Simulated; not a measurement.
**LuPd: response to strain**

LuPd is deformed so: equal xx and yy strain of -2 %. What stress and forces result, by LAPW, PAW and all-electron datasets made for the crystal?

Method: DFT PBEsol, scalar-relativistic.

### 1 The structure to begin with

The structure is cubic, space group Pm-3m (No. 221). The conventional cell has a = 3.415 Å, b = 3.415 Å, c = 3.415 Å, α = 90.00°, β = 90.00°, γ = 90.00°. Lu (site symmetry m-3m) has 8 Pd at 2.96 Å as nearest neighbours. Around Pd (site symmetry m-3m) lie 8 Lu at 2.96 Å.

Structure file:

```cif
data_structure
_symmetry_space_group_name_H-M 'Pm-3m'
_symmetry_Int_Tables_number 221
_cell_length_a 3.4150
_cell_length_b 3.4150
_cell_length_c 3.4150
_cell_angle_alpha 90.000
_cell_angle_beta 90.000
_cell_angle_gamma 90.000
_cell_volume 39.83
loop_
_atom_site_label
_atom_site_type_symbol
_atom_site_symmetry_multiplicity
_atom_site_Wyckoff_symbol
_atom_site_fract_x
_atom_site_fract_y
_atom_site_fract_z
_atom_site_occupancy
Lu1 Lu 1 a 0.00000 0.00000 0.00000 1
Pd1 Pd 1 b 0.50000 0.50000 0.50000 1
```

The file gives the conventional cell by its symmetry; the runs use the cell typed in the input.

Atoms are numbered in the order of the input: Lu1, Pd2.

### 2 The deformed structure

Space group Pm-3m before, P4/mmm after.

### 3 LAPW, all electrons

File input.yaml:

```yaml
crystal:
  lattice:
    - [3.3467, 0.0, 0.0]
    - [0.0, 3.3467, 0.0]
    - [0.0, 0.0, 3.415]
  atoms:
    - { symbol: Lu, position: [0.0, 0.0, 0.0] }
    - { symbol: Pd, position: [0.5, 0.5, 0.5] }
kpoints:
  mp_grid: { grid: [10, 10, 10] }
  band_path:
    path:
      - [0.0, 0.0, 0.0]
      - [0.0, 0.5, 0.0]
      - [0.5, 0.5, 0.0]
      - [0.0, 0.0, 0.0]
      - [0.0, 0.0, 0.5]
      - [0.0, 0.5, 0.5]
      - [0.5, 0.5, 0.5]
      - [0.0, 0.0, 0.5]
      - [0.0, 0.5, 0.0]
    npoints: 5
scf:
  occupations: { method: fermi_dirac, width: 0.05 }
hamiltonian:
  xc: pbesol
  pseudopotentials: { kind: all_electron, lapw: { basis_error: 0.0005 } }
output:
  forces: true
  stress: true
  eigenvalues: true
```

Run with:

```console
> dft run input.yaml --threads 1 --pin off --max-ram 3072MiB --backend cpu --events-out ev --progress --plain --runs-dir out
```

Output:

```text
LAPW: plane waves up to 8.356 Å⁻¹, error target 5.0e-4 eV per atom; small_component_spin mean_spin; Pd in spheres of 1.422 Å, 28 of its electrons in bands, Dirac shells []; Lu in spheres of 1.497 Å, 41 of its electrons in bands, Dirac shells []
Engine: dft
Pseudopotentials: kind: all_electron
Pseudopotential: Lu, LAPW, valence charge 41, Koelling and Harmon's equation, gaussian nucleus
Pseudopotential: Pd, LAPW, valence charge 28, Koelling and Harmon's equation, gaussian nucleus
Functional definition: PBEsol
  exchange = pbesol_x
  correlation = pbesol_c
Crystal: 2 atoms, lattice volume = 38.249 Å³
Basis set: ecut = 266.0313865933923 eV, 373 PW (Γ), exchange–correlation at level 2
Bands: 42, of which v1, the nominal top of the filled ones, is band 35 counted from 1 (34 counted from 0)
Symmetry: 16 space group operations
Space group: P4/mmm (ITA 123), of the structure as read, at distance tolerance 3.4e-5 Å
k-points: 126 of 1000
Non-local potential: Lu, projectors of the file, none
Non-local potential: Pd, projectors of the file, none
Initial density: superposition of atomic densities (chi_scale 0.1, normalization cell, long waves kept (reshape's long-wave potential 0.00 eV rms))
Initial wavefunctions: plane waves of lowest kinetic energy (no species holds an atomic orbital)
Functional: x = pbesol(κ = 0.804, μ = 0.12345679012345678), c = pbesol(β = 0.046)
iter 1 solved again at ethr=7.59e-3 eV; its pass at ethr=1.00e-1 eV (dr2=5.24e0 eV) is discarded
SCF iter   1: F=—  HF=-533367.623779 eV  |F-HF|=—  |Δ(HF+E_count)|=         —  Δρ=9.15e-2  dr2=5.24e0  ethr=7.59e-3  ⟨swp⟩=2.0  Hψ=30382  notcnv=0
preconditioner: auto → Kerker (q_TF=auto, 3.010 Å⁻¹)  [metal: Δε(μ)=0.008 eV  Ē_g=13.472 eV  σ=0.050 eV  W_gap=0.04  n_scr=18 (ndim 8)  ℏωp=34.5 eV  f_vac=0.000  D(μ)=2.16/eV (n_scr^D=18)]
SCF iter   2: F=—  HF=-533370.245025 eV  |F-HF|=—  |Δ(HF+E_count)|=    2.62e0  Δρ=6.27e-2  dr2=2.73e0  ethr=7.59e-3  ⟨swp⟩=2.3  Hψ=15014  notcnv=0
SCF iter   3: F=—  HF=-533364.701794 eV  |F-HF|=—  |Δ(HF+E_count)|=    5.54e0  Δρ=2.08e-2  dr2=3.24e-1  ethr=3.95e-3  ⟨swp⟩=2.4  Hψ=14921  notcnv=0
SCF iter   4: F=—  HF=-533364.438407 eV  |F-HF|=—  |Δ(HF+E_count)|=         —  Δρ=8.53e-3  dr2=3.58e-2  ethr=4.70e-4  ⟨swp⟩=2.0  Hψ=16502  notcnv=0
the basis was enlarged: its passes take 140.1 KiB over the memory plan, 1 of 1 planned eigensolver slots
SCF iter   5: F=—  HF=-533364.436626 eV  |F-HF|=—  |Δ(HF+E_count)|=   1.78e-3  Δρ=3.44e-3  dr2=4.65e-3  ethr=5.19e-5  ⟨swp⟩=2.0  Hψ=15690  notcnv=0
SCF iter   6: F=—  HF=-533364.430534 eV  |F-HF|=—  |Δ(HF+E_count)|=   6.09e-3  Δρ=3.05e-3  dr2=4.84e-3  ethr=6.74e-6  ⟨swp⟩=2.0  Hψ=15609  notcnv=0
SCF iter   7: F=—  HF=-533364.429725 eV  |F-HF|=—  |Δ(HF+E_count)|=   8.10e-4  Δρ=1.35e-3  dr2=1.20e-3  ethr=6.74e-6  ⟨swp⟩=2.0  Hψ=15605  notcnv=0
SCF iter   8: F=—  HF=-533364.429720 eV  |F-HF|=—  |Δ(HF+E_count)|=   4.99e-6  Δρ=7.20e-4  dr2=4.15e-4  ethr=1.74e-6  ⟨swp⟩=2.0  Hψ=15605  notcnv=0
SCF iter   9: F=—  HF=-533364.429576 eV  |F-HF|=—  |Δ(HF+E_count)|=   1.44e-4  Δρ=2.97e-4  dr2=6.91e-5  ethr=6.02e-7  ⟨swp⟩=2.0  Hψ=15606  notcnv=0
iter 10 solved again at ethr=5.24e-9 eV; its pass at ethr=1.00e-7 eV (dr2=3.61e-6 eV) is discarded
SCF iter  10: F=—  HF=-533364.429553 eV  |F-HF|=—  |Δ(HF+E_count)|=   2.26e-5  Δρ=6.88e-5  dr2=3.61e-6  ethr=5.24e-9  ⟨swp⟩=2.0  Hψ=26421  notcnv=0
SCF iter  11: F=—  HF=-533364.429553 eV  |F-HF|=—  |Δ(HF+E_count)|=   3.38e-7  Δρ=2.32e-5  dr2=3.43e-7  ethr=5.23e-9  ⟨swp⟩=2.0  Hψ=15607  notcnv=0
SCF iter  12: F=-533364.429553 eV  HF=-533364.429553 eV  |F-HF|=2.68e-9  |Δ(HF+E_count)|=   7.76e-8  Δρ=8.95e-6  dr2=2.78e-8  ethr=4.97e-10  ⟨swp⟩=2.0  Hψ=15607  notcnv=0
SCF 1 converged in 12 iterations: F = -533364.429553 eV  dr2 = 2.78e-8
NSCF: frozen V_eff on 41 k-points
SCF converged after 12 iterations
Free energy (F): -533364.429553 eV
Harris-Foulkes:  -533364.429553 eV  (|F-HF|=2.68e-9)
Internal energy: -533364.416109 eV  (E = F + TS)
E sigma→0 (E₀):  -533364.422831 eV
Entropy (-TS):   -0.013444 eV (-6.722 meV/atom)
Fermi energy:    20.299307 eV
--- Per-component energies (eV) ---
  E_band       = -6692.131441
  E_kinetic    = 582557.023619
  E_xc         = -11944.010283
  E_electrostatic = -1103977.429445  (all electrons and nuclei)
  E_smearing   = -0.013444  (= −TS)
  E_closure    = 0.000000  (closes the sum)
  E_atoms      = -533353.263215  (free atoms, spherical and without spin; not in F)
  Σ components = -533364.429553   (vs F -533364.429553, Δ=0.00e0)
  Basis errors (estimates in eV, not in F): energy 1.3e-4 per atom: plane waves 1.1e-4 (5.5e-5 summed), levels above the bands 3.3e-80, relativity 2.3e-8, radial functions 2.0e-5, core shells 1.9e-8; eigenvalues (radial functions only) 1.2e-6; not estimated: angular momenta, meshes, grids; target (lapw.basis_error) 5.0e-4; muffin-tin radii Pd 1.422 Å, Lu 1.497 Å
--- Forces (eV/Å), atoms counted from 1 ---
  atom   1  Lu    -0.00000000    -0.00000000     0.00000000
  atom   2  Pd     0.00000000     0.00000000     0.00000000
  max |Σ_I F_I| component: 5.50e-30 eV/Å
--- Stress (GPa, compression-positive) ---
        2.485553       0.000000       0.000000
        0.000000       2.485553       0.000000
        0.000000       0.000000       1.847096
  P = ⅓ Tr σ = 2.2727 GPa (22.727 kbar)
--- Band table (eV; the first three rows and the last of 126) ---
  k-point 0: bands = ["-332.1893", "-332.1893", "-332.1849", "-304.9576", "-304.9569", "-304.9569", "-304.9568", "-304.9546", "-166.3968", "-166.3920", "-166.3847", "-166.3818", "-166.3818", "-64.5517", "-35.8272", "-30.2975", "-30.2950", "-30.2950", "-6.4116", "-6.3881", "-6.3881", "12.9496", "15.3953", "15.3997", "15.3997", "15.4115", "15.4145", "15.4145", "15.4423", "15.4977", "15.5151", "17.2758", "17.2758", "17.3528", "21.9330", "22.0817", "26.3323", "26.3323", "26.4044", "27.4047", "27.9118", "27.9118"]
  k-point 1: bands = ["-332.1893", "-332.1893", "-332.1849", "-304.9576", "-304.9569", "-304.9569", "-304.9568", "-304.9546", "-166.3968", "-166.3920", "-166.3847", "-166.3818", "-166.3818", "-64.5516", "-35.8262", "-30.2989", "-30.2949", "-30.2949", "-6.4446", "-6.3863", "-6.3863", "13.1379", "15.3195", "15.3959", "15.3962", "15.3962", "15.4159", "15.4159", "15.4334", "15.6069", "15.6503", "17.2695", "17.2695", "17.3840", "21.8128", "22.0641", "25.4856", "25.4856", "26.3401", "26.8808", "28.9246", "28.9246"]
  k-point 2: bands = ["-332.1893", "-332.1893", "-332.1849", "-304.9576", "-304.9569", "-304.9569", "-304.9568", "-304.9546", "-166.3968", "-166.3920", "-166.3847", "-166.3818", "-166.3818", "-64.5514", "-35.8237", "-30.3027", "-30.2945", "-30.2945", "-6.5298", "-6.3817", "-6.3817", "13.6788", "15.2470", "15.3795", "15.3822", "15.3822", "15.4110", "15.4244", "15.4244", "15.8708", "15.8885", "17.2555", "17.2555", "17.4657", "21.4893", "21.8189", "24.3610", "24.3610", "26.0822", "26.1722", "30.5475", "30.5475"]
  k-point 125: bands = ["-332.1893", "-332.1893", "-332.1849", "-304.9576", "-304.9569", "-304.9569", "-304.9568", "-304.9546", "-166.3968", "-166.3920", "-166.3847", "-166.3818", "-166.3818", "-64.5488", "-35.7843", "-30.3147", "-30.3147", "-30.3115", "-6.6989", "-6.6989", "-6.6520", "15.3661", "15.3913", "15.3913", "15.4008", "15.4464", "15.4464", "15.4487", "16.4702", "16.5179", "16.5179", "18.1488", "18.2105", "18.9041", "18.9987", "18.9987", "24.8780", "27.4848", "27.7185", "28.3465", "28.3465", "28.3744"]
```

Wall time 49 s (1 thread of Intel Xeon Platinum 8488C (Sapphire Rapids), shared host); peak memory 0.75 GiB.

Result: pressure 2.27 GPa; no gap.

### 4 PAW with frozen cores

File input.yaml:

```yaml
crystal:
  lattice:
    - [3.3467, 0.0, 0.0]
    - [0.0, 3.3467, 0.0]
    - [0.0, 0.0, 3.415]
  atoms:
    - { symbol: Lu, position: [0.0, 0.0, 0.0] }
    - { symbol: Pd, position: [0.5, 0.5, 0.5] }
kpoints:
  mp_grid: { grid: [10, 10, 10] }
scf:
  occupations: { method: fermi_dirac, width: 0.05 }
hamiltonian:
  xc: pbesol
  pseudopotentials: { kind: paw }
output:
  forces: true
  stress: true
  eigenvalues: true
  efg: { contact_densities: true }
```

Run with:

```console
> dft run input.yaml --threads 1 --pin off --max-ram 3072MiB --backend cpu --events-out ev --progress --plain --runs-dir out
```

Output:

```text
Pd, Lu: output.efg is read without spin–orbit coupling, which moves field gradients at and beside such atoms by some per cent and up to a factor of two; PAW files take it under magnetization.noncollinear and magnetization.spin_orbit
[... 1 set-up line as earlier in the session ...]
Pseudopotentials: kind: paw
Pseudopotential: Lu, paw, valence charge 25, recommended cutoff 420 eV (normal)
Pseudopotential: Pd, paw, valence charge 18, recommended cutoff 420 eV (normal)
[... 3 set-up lines as earlier in the session ...]
Crystal: 2 atoms, lattice volume = 38.249 Å³
Basis set: ecut = 420 eV, 739 PW (Γ), exchange–correlation on 48×48×48 points (8 copies of the dense FFT grid, shifted against one another)
Bands: 26, of which v1, the nominal top of the filled ones, is band 22 counted from 1 (21 counted from 0)
[... 2 set-up lines as earlier in the session ...]
k-points: 126 of 1000
Non-local potential: Lu, projectors of the file, l = 0: 3, l = 1: 2, l = 2: 2, l = 3: 3
Non-local potential: Pd, projectors of the file, l = 0: 2, l = 1: 2, l = 2: 2, l = 3: 1
PAW form: soft (Blöchl's): semilocal exchange-correlation on the pseudo side does not see the compensation charge
PAW frozen core: Lu, regenerated for the run's functional, and the local potential with it (the file was generated under x = pbe(κ = 0.804, μ = 0.2195149727645171), c = pbe(β = 0.06672455060314922))
PAW frozen core: Pd, regenerated for the run's functional, and the local potential with it (the file was generated under x = pbe(κ = 0.804, μ = 0.2195149727645171), c = pbe(β = 0.06672455060314922))
PAW one-centre angular grid: Lu, 590 points (default); XC on 64 Gauss nodes
PAW one-centre angular grid: Pd, 590 points (default); XC on 64 Gauss nodes
Initial density: superposition of atomic densities (neutral atoms: chi_scale 0, normalization atom), corrected by the library's trained network
Initial wavefunctions: pseudopotential atomic-orbital guess
[... 1 set-up line as earlier in the session ...]
SCF iter   1: F=—  HF=-21519.944219 eV  |F-HF|=—  |Δ(HF+E_count)|=         —  Δρ=1.16e-2  dr2=6.87e-2  ethr=1.77e-3  ⟨swp⟩=6.3  Hψ=16314  notcnv=0
preconditioner: auto → Kerker (q_TF=auto, 2.782 Å⁻¹)  [metal: Δε(μ)=0.016 eV  Ē_g=11.235 eV  σ=0.050 eV  W_gap=0.08  n_scr=18 (ndim 8)  ℏωp=34.5 eV  f_vac=0.000  D(μ)=1.73/eV (n_scr^D=18)]
SCF iter   2: F=—  HF=-21519.929992 eV  |F-HF|=—  |Δ(HF+E_count)|=   1.42e-2  Δρ=2.47e-3  dr2=1.19e-3  ethr=1.60e-4  ⟨swp⟩=2.9  Hψ=7490  notcnv=0  defer=8
SCF iter   3: F=—  HF=-21519.929982 eV  |F-HF|=—  |Δ(HF+E_count)|=   9.76e-6  Δρ=1.33e-3  dr2=3.15e-4  ethr=2.78e-6  ⟨swp⟩=3.0  Hψ=7637  notcnv=0  defer=8
SCF iter   4: F=—  HF=-21519.929925 eV  |F-HF|=—  |Δ(HF+E_count)|=   5.64e-5  Δρ=8.06e-4  dr2=1.30e-4  ethr=7.33e-7  ⟨swp⟩=2.9  Hψ=6991  notcnv=0  defer=8
SCF iter   5: F=—  HF=-21519.929904 eV  |F-HF|=—  |Δ(HF+E_count)|=   2.16e-5  Δρ=2.46e-4  dr2=2.73e-5  ethr=3.03e-7  ⟨swp⟩=2.0  Hψ=5739  notcnv=0  defer=8
SCF iter   6: F=—  HF=-21519.929918 eV  |F-HF|=—  |Δ(HF+E_count)|=   1.41e-5  Δρ=1.19e-4  dr2=3.88e-6  ethr=6.36e-8  ⟨swp⟩=2.1  Hψ=5612  notcnv=0  defer=8
SCF iter   7: F=—  HF=-21519.929917 eV  |F-HF|=—  |Δ(HF+E_count)|=   9.72e-7  Δρ=2.00e-5  dr2=1.26e-7  ethr=9.03e-9  ⟨swp⟩=2.1  Hψ=5841  notcnv=0  defer=8
SCF iter   8: F=-21519.929917 eV  HF=-21519.929917 eV  |F-HF|=5.21e-9  |Δ(HF+E_count)|=   4.04e-8  Δρ=3.93e-6  dr2=5.30e-9  ethr=2.33e-10  ⟨swp⟩=8.2  Hψ=19283  notcnv=0
SCF 1 converged in 8 iterations: F = -21519.929917 eV  dr2 = 5.30e-9
SCF converged after 8 iterations
Free energy (F): -21519.929917 eV
Harris-Foulkes:  -21519.929917 eV  (|F-HF|=5.21e-9)
Internal energy: -21519.916472 eV  (E = F + TS)
E sigma→0 (E₀):  -21519.923194 eV
Entropy (-TS):   -0.013445 eV (-6.723 meV/atom)
Fermi energy:    18.674033 eV
--- Per-component energies (eV) ---
  E_band       = -55.358167
  E_kinetic    = 937.078227
  E_local      = -7932.176768  (includes V_loc(G=0)·N_el)
  E_nonlocal   = 800.040754
  E_hartree    = 3296.784994
  E_xc         = -386.303603
  E_vxc        = -471.479240  (∫ρ·V_xc dr)
  E_paw        = -10940.888715  (= ΣΔE_a)
  E_vpaw       = 17.612944  (= ΣTr[D̂ρ^β])
  E_aug_tail   = 0.000231  (compensation charges beyond the density's cutoff)
  E_ewald      = -7295.946283
  E_core_change = 1.494692  (= ΣΔE_core)
  E_smearing   = -0.013445  (= −TS)
  E_closure    = 0.000000  (closes the sum)
  Σ components = -21519.929917   (vs F -21519.929917, Δ=0.00e0)
--- Forces (eV/Å), atoms counted from 1 ---
  atom   1  Lu    -0.00000000     0.00000000     0.00000000
  atom   2  Pd     0.00000000     0.00000000     0.00000000
  max |Σ_I F_I| component: 9.78e-29 eV/Å
--- Stress (GPa, compression-positive) ---
        2.481852       0.000000       0.000000
        0.000000       2.481852       0.000000
        0.000000       0.000000       1.842916
  P = ⅓ Tr σ = 2.2689 GPa (22.689 kbar)
--- PAW observables at the nuclei: V_zz in 10²¹ V/m², potentials from the cell's mean, atoms counted from 1 ---
  atom   1  Lu V_zz =    -1.205996   η = 0.0000   by run symmetry: allowed
            electrostatic potential = -13874.703433 V   contact ρ = 6956107.115096 e/Å³
  atom   2  Pd V_zz =    -0.502900   η = 0.0000   by run symmetry: allowed
            electrostatic potential = -7253.597433 V   contact ρ = 864389.563464 e/Å³
--- Band table (eV; the first three rows and the last of 126) ---
  k-point 0: bands = ["-66.1897", "-37.4498", "-31.9312", "-31.9287", "-31.9287", "-8.0351", "-8.0118", "-8.0118", "11.3251", "13.7801", "13.7844", "13.7844", "13.7963", "13.7992", "13.7992", "13.8272", "13.8746", "13.8921", "15.6509", "15.6509", "15.7279", "20.3066", "20.4554", "24.7066", "24.7066", "24.7786"]
  k-point 1: bands = ["-66.1897", "-37.4488", "-31.9326", "-31.9285", "-31.9285", "-8.0682", "-8.0100", "-8.0100", "11.5134", "13.7025", "13.7803", "13.7808", "13.7808", "13.8006", "13.8006", "13.8183", "13.9841", "14.0290", "15.6447", "15.6447", "15.7591", "20.1863", "20.4380", "23.8600", "23.8600", "24.7142"]
  k-point 2: bands = ["-66.1895", "-37.4463", "-31.9364", "-31.9281", "-31.9281", "-8.1536", "-8.0054", "-8.0054", "12.0545", "13.6300", "13.7641", "13.7667", "13.7667", "13.7958", "13.8092", "13.8092", "14.2474", "14.2671", "15.6309", "15.6309", "15.8410", "19.8628", "20.1931", "22.7354", "22.7354", "24.4548"]
  k-point 125: bands = ["-66.1869", "-37.4069", "-31.9483", "-31.9483", "-31.9451", "-8.3226", "-8.3226", "-8.2755", "13.7509", "13.7760", "13.7760", "13.7856", "13.8312", "13.8312", "13.8335", "14.8465", "14.8940", "14.8940", "16.5233", "16.5850", "17.2787", "17.3734", "17.3734", "23.2430", "25.8587", "26.0923"]
```

It took 6.7 s on 1 thread of Intel Xeon Platinum 8488C (Sapphire Rapids), shared host; peak memory 0.51 GiB.

In short: pressure 2.27 GPa; no gap; Vzz Lu1 -1.21 (η = 0.00), Pd2 -0.50 (η = 0.00) (10²¹ V/m²).

(Part 1 of 2 ends here.)
